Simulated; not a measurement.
# Li5Ta3: one candidate of a structure search, part 2 of 2

Where does this trial cell of Li5Ta3 go when cell and atoms are let free?

DFT PBE, scalar-relativistic, plane waves, PAW. The steps go on from the part before.

## Step 4: Relaxation on the finer mesh

The end of the coarse run is made exact in the group found at a tolerance of 0.06 Å and reduced to its primitive cell.

input.yaml reads:

```yaml
crystal:
  lattice:
    - [-3.1309665494, 3.1309665494, 3.1309665494]
    - [3.1309665494, -3.1309665494, 3.1309665494]
    - [3.1309665494, 3.1309665494, -3.1309665494]
  atoms:
    - { symbol: Li, position: [0.0, 0.0, 0.0] }
    - { symbol: Li, position: [0.0, 0.0, 0.5] }
    - { symbol: Li, position: [0.0, 0.5, 0.0] }
    - { symbol: Li, position: [0.5, 0.0, 0.0] }
    - { symbol: Li, position: [0.5, 0.5, 0.5] }
    - { symbol: Ta, position: [0.0, 0.5, 0.5] }
    - { symbol: Ta, position: [0.5, 0.5, 0.0] }
    - { symbol: Ta, position: [0.5, 0.0, 0.5] }
basis:
  ecutwfc: 420
kpoints:
  mp_grid: { grid: [8, 8, 8] }
hamiltonian:
  xc: pbe
scf:
  occupations: { method: gaussian, width: 0.1 }
output:
  forces: true
  stress: true
  eigenvalues: true
relax:
  adjacent_minimum: "off"
  f_tol: 0.01
  max_steps: 80
  cell: { stress_tol: 0.05 }
```

Launch:

```sh
$ dft run input.yaml --threads 1 --pin off --max-ram 2048MiB --backend cpu --events-out ev --progress --plain --runs-dir out
```

The log of the run, cut to the lines that bear on the results:

```text
Warning: RAYON_NUM_THREADS=1 ignored (pool sized by the plan → 1); use --threads N
[...]
Pseudopotentials: kind: paw
Pseudopotential: Li, paw, valence charge 3, recommended cutoff 420 eV (normal), Li.paw
Pseudopotential: Ta, paw, valence charge 13, recommended cutoff 420 eV (normal), Ta.paw
Functional definition: PBE
[...]
Crystal: 8 atoms, lattice volume = 122.771 Å³
Basis set: ecut = 420 eV, 2347 PW (Γ), exchange–correlation on 80×80×80 points (8 copies of the dense FFT grid, shifted against one another)
Bands: 35, of which v1, the nominal top of the filled ones, is band 27 counted from 1 (26 counted from 0)
Symmetry: 48 space group operations
Space group: Im-3m (ITA 229), of the structure as read, at distance tolerance 5.0e-5 Å
k-points: 29 of 512
[...]
SCF iter   1: F=—  HF=-30814.565336 eV  |F-HF|=—  |Δ(HF+E_count)|=         —  Δρ=4.00e-3  dr2=3.37e-2  ethr=1.77e-3  ⟨swp⟩=5.7  Hψ=4068  notcnv=0
[...]
--- Stress (GPa, compression-positive) ---
       -0.012159       0.000000      -0.000000
       -0.000000      -0.012159       0.000000
       -0.000000      -0.000000      -0.012159
  P = ⅓ Tr σ = -0.0122 GPa (-0.122 kbar)
--- Band table (eV; the first three rows and the last of 29) ---
[...]
--- Relaxed structure (1 steps of the walk, 1 accepted, 1 SCFs on fresh bases) ---
  F+E_penalty+E_count = -30814.55704315 eV   max|allowed force component| = 1.653e-29 eV/Å   (the final SCF, on the basis selected at the relaxed cell)
  cell:  # Å, volume = 122.7709 Å³
    - [-3.1309665494, 3.1309665494, 3.1309665494]
    - [3.1309665494, -3.1309665494, 3.1309665494]
    - [3.1309665494, 3.1309665494, -3.1309665494]
  atoms:
    - { symbol: Li, position: [0.0, 0.0, 0.0] }
    - { symbol: Li, position: [0.0, 0.0, 0.5] }
    - { symbol: Li, position: [0.0, 0.5, 0.0] }
    - { symbol: Li, position: [0.5, 0.0, 0.0] }
    - { symbol: Li, position: [0.5, 0.5, 0.5] }
    - { symbol: Ta, position: [0.0, 0.5, 0.5] }
    - { symbol: Ta, position: [0.5, 0.5, 0.0] }
    - { symbol: Ta, position: [0.5, 0.0, 0.5] }
```

Run time: 15 s. Hardware: 1 thread of Arm Neoverse V2, shared host; peak memory 0.42 GiB.

Relaxation path:

| step | E - E(step 1) (eV/cell) | largest force component (eV/Å) | pressure (GPa) | volume (Å³) |
| --- | --- | --- | --- | --- |
| 1 | 0.0000 | 0.0000 | -0.01 | 122.77 |
| 2 | 0.0000 | 0.0000 | -0.01 | 122.77 |

Step 1 is the start. Step 2 repeats the geometry before it on a plane-wave basis chosen anew for that cell, so its energy need not be comparable with the rows above.

Lengths and angles in the start's conventional setting:

|  | before | after | change |
| --- | --- | --- | --- |
| a (Å) | 6.262 | 6.262 | 0.0 % |
| b (Å) | 6.262 | 6.262 | 0.0 % |
| c (Å) | 6.262 | 6.262 | 0.0 % |
| volume (Å³/atom) | 15.35 | 15.35 | 0.0 % |
| shortest distance (Å) | 2.711 | 2.711 | 0.0 % |
| space group (0.01 Å) | Im-3m | Im-3m | same |

Forces and stress were held to the start's 48 operations: a distortion of lower symmetry was not tested.

## Step 5: The same system, input altered

Edit input.yaml of step 4 so:

```diff
@@ -20,12 +20,9 @@
   xc: pbe
+  hubbard: { sites: [{ species: Ta, l: d, u_eff: 40.0 }] }
 scf:
   occupations: { method: gaussian, width: 0.1 }
+  max_iter: 50
 output:
   forces: true
+  eigenvalues: true
   stress: true
-  eigenvalues: true
-relax:
-  adjacent_minimum: "off"
-  f_tol: 0.01
-  max_steps: 80
-  cell: { stress_tol: 0.05 }
```

Launch:

```sh
$ dft run input.yaml --threads 1 --pin off --max-ram 2048MiB --backend cpu --events-out ev --progress --plain --runs-dir out
```

The log of the run, cut to the lines that bear on the results:

```text
Warning: RAYON_NUM_THREADS=1 ignored (pool sized by the plan → 1); use --threads N
Li: projections on atomic orbitals take those of the free atom 1s2 2s1, of charge +0.00 (hamiltonian.pseudopotentials.projection_atoms); the dataset's partial waves leave at most 8.9e-11 of an orbital's norm unspanned inside its sphere
Ta: projections on atomic orbitals take those of the free atom [Kr 4d10 4f14] 5s2 5p6 5d3 6s2, of charge +0.00 (hamiltonian.pseudopotentials.projection_atoms); the dataset's partial waves leave at most 6.0e-5 of an orbital's norm unspanned inside its sphere
[...]
[... 4 set-up lines as earlier in the session ...]
[...]
Crystal: 8 atoms, lattice volume = 122.771 Å³
[...]
SCF converged after 11 iterations
Free energy (F): -30722.051254 eV
[...]
E sigma→0 (E₀):  -30722.047650 eV
Entropy (-TS):   -0.007208 eV (-0.901 meV/atom)
Fermi energy:    17.077507 eV
[...]
--- Forces (eV/Å), atoms counted from 1 ---
  atom   1  Li    -0.00000000     0.00000000     0.00000000
  atom   2  Li     0.00000000     0.00000000    -0.00000000
  atom   3  Li     0.00000000    -0.00000000     0.00000000
  atom   4  Li     0.00000000    -0.00000000    -0.00000000
  atom   5  Li     0.00000000     0.00000000     0.00000000
  atom   6  Ta    -0.00000000    -0.00000000     0.00000000
  atom   7  Ta     0.00000000    -0.00000000     0.00000000
  atom   8  Ta     0.00000000     0.00000000     0.00000000
[...]
--- Stress (GPa, compression-positive) ---
      124.439404       0.000000      -0.000000
        0.000000     124.439404      -0.000000
       -0.000000      -0.000000     124.439404
  P = ⅓ Tr σ = 124.4394 GPa (1244.394 kbar)
--- Band table (eV; the first three rows and the last of 29) ---
[...]
Occupation matrices written to <dir>
```

It took 17 s on 1 thread of Arm Neoverse V2, shared host; peak memory 0.48 GiB.

## Step 6: A look at that input

The program finished normally, with warnings (filled band counts differ across k points). It gives a pressure of 124 GPa, far from the sound run.

In the input, hamiltonian.hubbard.sites is [{species: Ta, l: d, u_eff: 40.0}]. The Hubbard parameter is far from any physical value.

The way back: delete hamiltonian.hubbard.sites.

```tsv
run	ending	energy change	pressure (GPa)	gap (eV)	force (eV/Å)	cycles	time
step 4	converged	0	0.0	0.00	0.00	-	15 s
altered	converged	+11.56 eV/atom (U changed: no physical gain or loss)	124.4	0.00	0.00	11	17 s
```

Changing the Hubbard U moves the energy by +11.56 eV/atom, and the pressure goes from 0.0 to 124.4 GPa. The U term adds an energy of its own, so the shift says nothing about which run is better.

## Step 7: Results

What follows sums up all 2 parts. Changes of volume or cell count from the first structure of part 1.

| quantity | value |
| --- | --- |
| symmetry at the end (tolerance 0.05 Å) | space group Im-3m (No. 229) |
| conventional cell | a = 6.262 Å, b = 6.262 Å, c = 6.262 Å, α = 90.00°, β = 90.00°, γ = 90.00° |
| volume | 15.35 Å³/atom |
| energy over the elements | +0.70 eV/atom |
| gap on the mesh | none (metal) |

The space group Im-3m (No. 229) is kept, and the volume per atom grows by 19.2 % from the first guess. With a positive formation energy it can't be a ground state. No finished test with a distortion of lower symmetry is shown, so the end may be a saddle point. Spin-orbit coupling is left out for Ta.
